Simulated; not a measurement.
# CO on a C(110) slab cut from the R-3m phase: a probe moved over the surface at fixed height, part 4 of 4

Aim: map the energy of CO on a C(110) slab cut from the R-3m phase (10 atoms of substrate and one adsorbate in a 1 × 1 cell) over two coordinates, and find its wells, ridges and stiffness.

DFT PBE+D3(BJ), scalar-relativistic, plane waves, PAW.

**11. The run at (1/4, 1/4) of the map's two axes**

The input, input.yaml:

```yaml
crystal:
  lattice:
    - [3.6473242347, 0.0, 0.0]
    - [-1.6658829406, 3.931015097, 0.0]
    - [0.0, 0.0, 23.5809581735]
  atoms:
    - { symbol: C, position: [0.500179934, 0.3333933113, 0.1696283913] }
    - { symbol: C, position: [0.499820066, 0.6666066887, 0.1696283913] }
    - { symbol: C, position: [0.500179934, 0.8333933113, 0.2218942371] }
    - { symbol: C, position: [0.499820066, 0.1666066887, 0.2218942371] }
    - { symbol: C, position: [0.5000212339, 0.3353169667, 0.2741412245] }
    - { symbol: C, position: [0.4999787661, 0.6646830333, 0.2741412245] }
    - { symbol: C, position: [0.5001286265, 0.8366480408, 0.3266192407] }
    - { symbol: C, position: [0.4998713735, 0.1633519592, 0.3266192407] }
    - { symbol: C, position: [0.4997623712, 0.3544335279, 0.3744953071] }
    - { symbol: C, position: [0.5002376288, 0.6455664721, 0.3744953071] }
    - { symbol: O, position: [0.7497623712, 0.6044335279, 0.5271608593] }
    - { symbol: C, position: [0.7497623712, 0.6044335279, 0.5759290218] }
basis:
  ecutwfc: 420
kpoints:
  mp_grid: { grid: [8, 7, 1] }
hamiltonian:
  xc: pbe
  pseudopotentials: { kind: paw, paw: { folder: soft_1 } }
  dispersion: d3bj
scf:
  occupations: { method: gaussian, width: 0.05 }
output:
  forces: true
  eigenvalues: true
efield:
  axis: 3
  dipole_correction: true
  ramp_width: 0.04
```

Command:

```
$ dft run input.yaml --threads 1 --pin off --max-ram 3072MiB --backend cpu --events-out ev --progress --plain --runs-dir out
```

What it wrote:

```text
Warning: RAYON_NUM_THREADS=1 ignored (pool sized by the plan → 1); use --threads N
Engine: dft, aarch64-unknown-linux-gnu
Pseudopotentials: kind: paw
Pseudopotential: C, paw, valence charge 4, recommended cutoff 420 eV (normal), <dir>
Pseudopotential: O, paw, valence charge 6, recommended cutoff 420 eV (normal), <dir>
Functional definition: PBE
  parameter kappa = 0.804
  parameter beta = 0.06672455060314922
  exchange = pbe_x(kappa = kappa, mu = beta*pi^2/3)
  correlation = pbe_c(beta = beta)
Crystal: 12 atoms, lattice volume = 338.096 Å³
Basis set: ecut = 420 eV, 6591 PW (Γ), exchange–correlation on 50×60×320 points (8 copies of the dense FFT grid, shifted against one another)
Bands: 37, of which v1, the nominal top of the filled ones, is band 25 counted from 1 (24 counted from 0)
Symmetry: 1 space group operations
Space group: P1 (ITA 1), of the structure as read, at distance tolerance 7.0e-5 Å
k-points: 29 of 56 (time reversal used)
Non-local potential: C, projectors of the file, l = 0: 2, l = 1: 2, l = 2: 1
Non-local potential: O, projectors of the file, l = 0: 2, l = 1: 2, l = 2: 1
PAW form: soft (Blöchl's): semilocal exchange-correlation on the pseudo side does not see the compensation charge
PAW one-centre angular grid: C, 110 points (default); XC on 64 Gauss nodes
PAW one-centre angular grid: O, 110 points (default); XC on 64 Gauss nodes
Initial wavefunctions: pseudopotential atomic-orbital guess
Functional: x = pbe(κ = 0.804, μ = 0.2195149727645171), c = pbe(β = 0.06672455060314922)
SCF iter   1: F=—  HF=-3324.167810 eV  |F-HF|=—  |Δ(HF+E_count)|=         —  Δρ=7.46e-2  dr2=1.72e1  ethr=3.10e-3  p=0.000 e·Å  D=7.61e-7 V/Å  ΔV_dip=-0.00 eV  dr2_dipole=4.97e-3  V_vac-E_F(+/−)=8.32/8.32 eV  ⟨swp⟩=6.8  Hψ=5287  notcnv=0  defer=28
efield: sawtooth ramp at fractional position 0.8528 (placed from the atoms, in the widest stretch of the axis that holds none; the zero of the levels goes with the place), width 0.0400; the density the first Hamiltonian is built on has a dipole p = 0.000 e·Å; the dipole correction subtracts the counter field D = 7.61e-7 V/Å, which shifts the + side's vacuum level by -0.00 eV against the − side's; the planar-averaged density in the ramp window peaks in size at 9.4e-7 e/Å³
preconditioner: auto → LDOS  [metal: Δε(μ)=0.023 eV  Ē_g=13.462 eV  σ=0.050 eV  W_gap=0.25  n_scr=48 (ndim 8)  ℏωp=14.0 eV  f_vac=0.526  D(μ)=2.84/eV (n_scr^D=8)  β→1.0]
SCF iter   2: F=—  HF=-3321.390986 eV  |F-HF|=—  |Δ(HF+E_count)|=    2.78e0  Δρ=7.07e-2  dr2=1.78e1  ethr=3.10e-3  p=0.330 e·Å  D=1.76e-1 V/Å  ΔV_dip=-4.16 eV  dr2_dipole=5.63e-1  V_vac-E_F(+/−)=2.82/6.98 eV  ⟨swp⟩=4.4  Hψ=3359  notcnv=0  defer=134
SCF iter   3: F=—  HF=-3322.226880 eV  |F-HF|=—  |Δ(HF+E_count)|=   8.36e-1  Δρ=7.83e-2  dr2=6.69e1  ethr=3.10e-3  p=-0.284 e·Å  D=-1.52e-1 V/Å  ΔV_dip=3.58 eV  dr2_dipole=3.36e1  V_vac-E_F(+/−)=9.93/6.36 eV  ⟨swp⟩=4.3  Hψ=3518  notcnv=0  defer=192  recentre
SCF iter   4: F=—  HF=-3317.857726 eV  |F-HF|=—  |Δ(HF+E_count)|=    4.37e0  Δρ=2.31e-2  dr2=1.51e0  ethr=3.10e-3  p=0.171 e·Å  D=9.15e-2 V/Å  ΔV_dip=-2.16 eV  dr2_dipole=9.74e-2  V_vac-E_F(+/−)=4.55/6.71 eV  ⟨swp⟩=3.4  Hψ=2876  notcnv=0  defer=146
SCF iter   5: F=—  HF=-3317.560546 eV  |F-HF|=—  |Δ(HF+E_count)|=   2.97e-1  Δρ=4.57e-3  dr2=9.55e-2  ethr=3.01e-3  p=0.178 e·Å  D=9.54e-2 V/Å  ΔV_dip=-2.25 eV  dr2_dipole=4.44e-2  V_vac-E_F(+/−)=4.45/6.70 eV  ⟨swp⟩=2.8  Hψ=2268  notcnv=0  defer=148
SCF iter   6: F=—  HF=-3317.562179 eV  |F-HF|=—  |Δ(HF+E_count)|=   1.63e-3  Δρ=1.73e-3  dr2=3.77e-2  ethr=1.91e-4  p=0.162 e·Å  D=8.64e-2 V/Å  ΔV_dip=-2.04 eV  dr2_dipole=2.92e-2  V_vac-E_F(+/−)=4.64/6.68 eV  ⟨swp⟩=2.3  Hψ=1709  notcnv=0  defer=152
SCF iter   7: F=—  HF=-3317.560544 eV  |F-HF|=—  |Δ(HF+E_count)|=   1.64e-3  Δρ=1.15e-3  dr2=2.69e-2  ethr=7.54e-5  p=0.142 e·Å  D=7.61e-2 V/Å  ΔV_dip=-1.79 eV  dr2_dipole=1.98e-2  V_vac-E_F(+/−)=4.84/6.64 eV  ⟨swp⟩=2.3  Hψ=1096  notcnv=0  defer=152
SCF iter   8: F=—  HF=-3317.556203 eV  |F-HF|=—  |Δ(HF+E_count)|=   4.34e-3  Δρ=9.89e-4  dr2=1.91e-2  ethr=5.38e-5  p=0.126 e·Å  D=6.76e-2 V/Å  ΔV_dip=-1.60 eV  dr2_dipole=1.38e-2  V_vac-E_F(+/−)=5.01/6.61 eV  ⟨swp⟩=1.5  Hψ=1242  notcnv=0  defer=158
SCF iter   9: F=—  HF=-3317.551131 eV  |F-HF|=—  |Δ(HF+E_count)|=   5.07e-3  Δρ=6.09e-4  dr2=9.97e-3  ethr=3.83e-5  p=0.106 e·Å  D=5.68e-2 V/Å  ΔV_dip=-1.34 eV  dr2_dipole=7.61e-3  V_vac-E_F(+/−)=5.24/6.58 eV  ⟨swp⟩=1.5  Hψ=1115  notcnv=0  defer=158
SCF iter  10: F=—  HF=-3317.546776 eV  |F-HF|=—  |Δ(HF+E_count)|=   4.35e-3  Δρ=5.07e-4  dr2=3.85e-3  ethr=1.99e-5  p=0.079 e·Å  D=4.22e-2 V/Å  ΔV_dip=-1.00 eV  dr2_dipole=2.57e-3  V_vac-E_F(+/−)=5.55/6.54 eV  ⟨swp⟩=2.0  Hψ=1501  notcnv=0  defer=154
SCF iter  11: F=—  HF=-3317.545037 eV  |F-HF|=—  |Δ(HF+E_count)|=   1.74e-3  Δρ=2.24e-4  dr2=3.12e-4  ethr=7.70e-6  p=0.048 e·Å  D=2.58e-2 V/Å  ΔV_dip=-0.61 eV  dr2_dipole=2.85e-5  V_vac-E_F(+/−)=5.92/6.53 eV  ⟨swp⟩=2.0  Hψ=1547  notcnv=0  defer=151
SCF iter  12: F=—  HF=-3317.545049 eV  |F-HF|=—  |Δ(HF+E_count)|=   1.25e-5  Δρ=9.95e-5  dr2=7.58e-5  ethr=6.24e-7  p=0.049 e·Å  D=2.61e-2 V/Å  ΔV_dip=-0.61 eV  dr2_dipole=9.95e-6  V_vac-E_F(+/−)=5.93/6.54 eV  ⟨swp⟩=1.6  Hψ=1263  notcnv=0  defer=151
SCF iter  13: F=—  HF=-3317.545220 eV  |F-HF|=—  |Δ(HF+E_count)|=   1.71e-4  Δρ=2.09e-5  dr2=3.87e-6  ethr=1.52e-7  p=0.049 e·Å  D=2.64e-2 V/Å  ΔV_dip=-0.62 eV  dr2_dipole=7.88e-7  V_vac-E_F(+/−)=5.92/6.55 eV  ⟨swp⟩=2.0  Hψ=965  notcnv=0  defer=151
SCF iter  14: F=—  HF=-3317.545220 eV  |F-HF|=—  |Δ(HF+E_count)|=   5.35e-7  Δρ=1.27e-5  dr2=8.60e-7  ethr=7.75e-9  p=0.049 e·Å  D=2.65e-2 V/Å  ΔV_dip=-0.62 eV  dr2_dipole=1.80e-7  V_vac-E_F(+/−)=5.92/6.55 eV  ⟨swp⟩=2.0  Hψ=1411  notcnv=0  defer=151
SCF iter  15: F=-3317.545221 eV  HF=-3317.545221 eV  |F-HF|=7.55e-8  |Δ(HF+E_count)|=   1.55e-7  Δρ=4.01e-6  dr2=5.36e-8  ethr=2.00e-10  p=0.049 e·Å  D=2.64e-2 V/Å  ΔV_dip=-0.62 eV  dr2_dipole=1.35e-10  V_vac-E_F(+/−)=5.92/6.55 eV  ⟨swp⟩=19.1  Hψ=7983  notcnv=0
SCF 1 converged in 15 iterations: F = -3317.545221 eV  dr2 = 5.36e-8
SCF converged after 15 iterations
Free energy (F): -3317.545221 eV
Harris-Foulkes:  -3317.545221 eV  (|F-HF|=7.55e-8)
Internal energy: -3317.542003 eV  (E = F + TS)
E sigma→0 (E₀):  -3317.543612 eV
Entropy (-TS):   -0.003218 eV (-0.268 meV/atom)
Fermi energy:    -2.160215 eV
Dipole field:    D = 0.026404 V/Å  (p = 0.049334 e·Å, saw-weighted, corrected)
Work function:   Φ+ = 5.9234 eV   Φ− = 6.5461 eV
Levels:          The Fermi level and band energies are counted from a zero that moves with the ramp; work functions are not
--- Per-component energies (eV) ---
  E_band       = -525.038352
  E_kinetic    = 1110.611029
  E_local      = -22985.511782  (includes V_loc(G=0)·N_el)
  E_nonlocal   = 315.654859
  E_hartree    = 10934.951469
  E_xc         = -574.959691
  E_vxc        = -709.412610  (∫ρ·V_xc dr)
  E_paw        = -1262.134344  (= ΣΔE_a)
  E_vpaw       = -127.675185  (= ΣTr[D̂ρ^β])
  E_aug_tail   = 0.000938  (compensation charges beyond the density's cutoff)
  E_efield     = 0.000651  (sawtooth field / dipole correction)
  E_vefield    = 1.394768  (∫n·V_field dr)
  E_ewald      = 9145.104067
  E_disp       = -1.259199  (pairwise vdW)
  E_smearing   = -0.003218  (= −TS)
  E_closure    = -0.000000  (closes the sum)
  Σ components = -3317.545221   (vs F -3317.545221, Δ=0.00e0)
--- Forces (eV/Å), atoms counted from 1 ---
  atom   1  C     -2.63370084     6.16243524     1.17496802
  atom   2  C      2.63358687    -6.16258956     1.17514674
  atom   3  C     -0.15795621     0.37860661    -1.17541036
  atom   4  C      0.15826589    -0.37805499    -1.17521548
  atom   5  C      0.00493306    -0.00279056     0.00104592
  atom   6  C     -0.00395278     0.00220608     0.00124071
  atom   7  C     -0.00176293    -0.00038315     0.00265569
  atom   8  C     -0.00032860     0.00126879     0.00071056
  atom   9  C     -0.00086091    -0.00473291     0.00702121
  atom  10  C     -0.00235435     0.00169770     0.00306357
  atom  11  O      0.00532501     0.00299964     1.52189562
  atom  12  C     -0.00115813    -0.00076277    -1.53712756
  max |Σ_I F_I| component: 9.99e-5 eV/Å
--- Band table (eV; the first three rows and the last of 29) ---
  k-point 0: bands = ["-25.8671", "-20.8769", "-19.0271", "-16.3143", "-15.4603", "-14.8591", "-13.9715", "-13.7294", "-11.0066", "-10.8751", "-10.8296", "-10.6645", "-8.4777", "-8.4158", "-8.2505", "-7.7465", "-7.2752", "-6.9457", "-6.1570", "-5.9832", "-4.2120", "-3.6171", "-3.5362", "-3.4825", "-1.5312", "-1.4694", "-0.8921", "-0.4053", "0.0892", "1.3130", "1.6711", "1.7261", "3.0473", "3.4131", "3.4734", "3.9754", "4.7810"]
  k-point 1: bands = ["-25.8657", "-20.7526", "-18.9106", "-16.6582", "-16.1436", "-15.0121", "-13.6152", "-12.9109", "-11.7561", "-10.9927", "-10.4844", "-9.8566", "-8.7299", "-8.4581", "-8.2545", "-7.6597", "-7.2662", "-6.9021", "-6.1125", "-5.9084", "-4.2924", "-4.2460", "-3.5614", "-3.4860", "-2.5786", "-1.1138", "-0.2887", "-0.1718", "0.3814", "1.1210", "1.6506", "1.6640", "3.2620", "3.6644", "3.6857", "4.1690", "4.9913"]
  k-point 2: bands = ["-25.8627", "-20.3830", "-18.5784", "-17.8285", "-16.2948", "-15.7200", "-12.8620", "-12.5397", "-11.6539", "-10.9781", "-9.7069", "-9.4597", "-8.8711", "-8.5484", "-8.2636", "-7.4904", "-7.3900", "-6.9542", "-6.0143", "-5.6868", "-5.2791", "-4.4092", "-3.9074", "-3.4253", "-3.2062", "-1.6761", "-0.8208", "0.7513", "1.0045", "1.4132", "1.6314", "2.0503", "3.8296", "4.2790", "4.3928", "4.4259", "4.7455"]
  k-point 28: bands = ["-25.8373", "-19.6241", "-18.8223", "-17.8354", "-17.0247", "-15.4487", "-13.2932", "-12.1562", "-10.9074", "-10.2855", "-9.9842", "-8.9280", "-8.7248", "-8.5357", "-8.4587", "-8.1035", "-8.0086", "-7.2578", "-6.8332", "-6.2375", "-5.6694", "-5.2319", "-4.2925", "-4.1817", "-3.0152", "-2.0832", "-1.1268", "0.4320", "0.5923", "1.1514", "1.6006", "3.2050", "4.0148", "5.5810", "5.7040", "6.0807", "6.5716"]
```

Wall time 49 s (1 thread of Arm Neoverse V1, shared host); peak memory 0.55 GiB.

Read from this run: work function 5.92 eV (top face), 6.55 eV (bottom face); dipole along +c 0.049 e·Å per cell.

**12. Grid point (1/4, 3/4) of the map's two axes**

input.yaml: that of step 11 with these lines changed.

```diff
@@ -16,4 +16,4 @@
     - { symbol: C, position: [0.5002376288, 0.6455664721, 0.3744953071] }
-    - { symbol: O, position: [0.7497623712, 0.6044335279, 0.5271608593] }
-    - { symbol: C, position: [0.7497623712, 0.6044335279, 0.5759290218] }
+    - { symbol: O, position: [0.7497623712, 1.1044335279, 0.5271608593] }
+    - { symbol: C, position: [0.7497623712, 1.1044335279, 0.5759290218] }
 basis:
```

Command:

```
$ dft run input.yaml --threads 1 --pin off --max-ram 3072MiB --backend cpu --events-out ev --progress --plain --runs-dir out
```

What it wrote, shortened:

```text
[...]
SCF converged after 16 iterations
Free energy (F): -3317.549484 eV
[...]
E sigma→0 (E₀):  -3317.547885 eV
Entropy (-TS):   -0.003198 eV (-0.267 meV/atom)
Fermi energy:    -2.160239 eV
Dipole field:    D = 0.026406 V/Å  (p = 0.049338 e·Å, saw-weighted, corrected)
Work function:   Φ+ = 5.9222 eV   Φ− = 6.5449 eV
[...]
  atom   2  C      2.63368215    -6.16206625     1.17511555
  atom   3  C     -0.15857660     0.37884989    -1.17515979
  atom   4  C      0.15880335    -0.37901221    -1.17519338
  atom   5  C      0.00462701    -0.00240723     0.00238575
  atom   6  C     -0.00469470     0.00309557     0.00216466
  atom   7  C     -0.00194227     0.00261429     0.00319290
  atom   8  C      0.00244847    -0.00393040     0.00501350
[...]
--- Band table (eV; the first three rows and the last of 29) ---
[...]
```

Wall time 50 s (1 thread of Arm Neoverse V1, shared host); peak memory 0.57 GiB.

Read from this run: work function 5.92 eV (top face), 6.54 eV (bottom face); dipole along +c 0.049 e·Å per cell.

**13. Energy over the grid**

16 points were computed. Energies in meV, from the lowest computed point:

```
position of O11 along the second surface vector, from above C9 ↓, position of O11 along the first surface vector, from above C9 →   0/4   1/4   2/4   3/4
                                                                                                                              3/4  0.88  0.00  0.33  1.23
                                                                                                                              2/4  1.44  1.76  0.45  0.15
                                                                                                                              1/4  6.00  4.26  1.23  2.88
                                                                                                                              0/4  5.38  2.35  1.13  4.11
```

**14. What came out**

The summary covers parts 1 to 4.

```
                                                                                                quantity                                                        value
                                                                                            lowest point                             (1/4, 3/4) of the map's two axes
                                                                                  highest computed point  (0/4, 1/4) of the map's two axes, 6.00 meV above the lowest
                                                                                     time for all points                              14 min on 1 thread, shared host
step 9, run with occupations.method fermi_dirac, occupations.width 0.3, n_extra_bands 0 (against step 8)                                                      refused
```

**Reading.** The lowest computed point is at (1/4, 3/4) of the map's two axes. The highest computed point, (0/4, 1/4) of the map's two axes, lies 6.00 meV above the lowest. The host is rigid and the atom is kept to this plane, so wells and barriers of the map are not those of diffusion. The final runs have no spin polarisation, so no magnetic state was tried and one may lie lower.
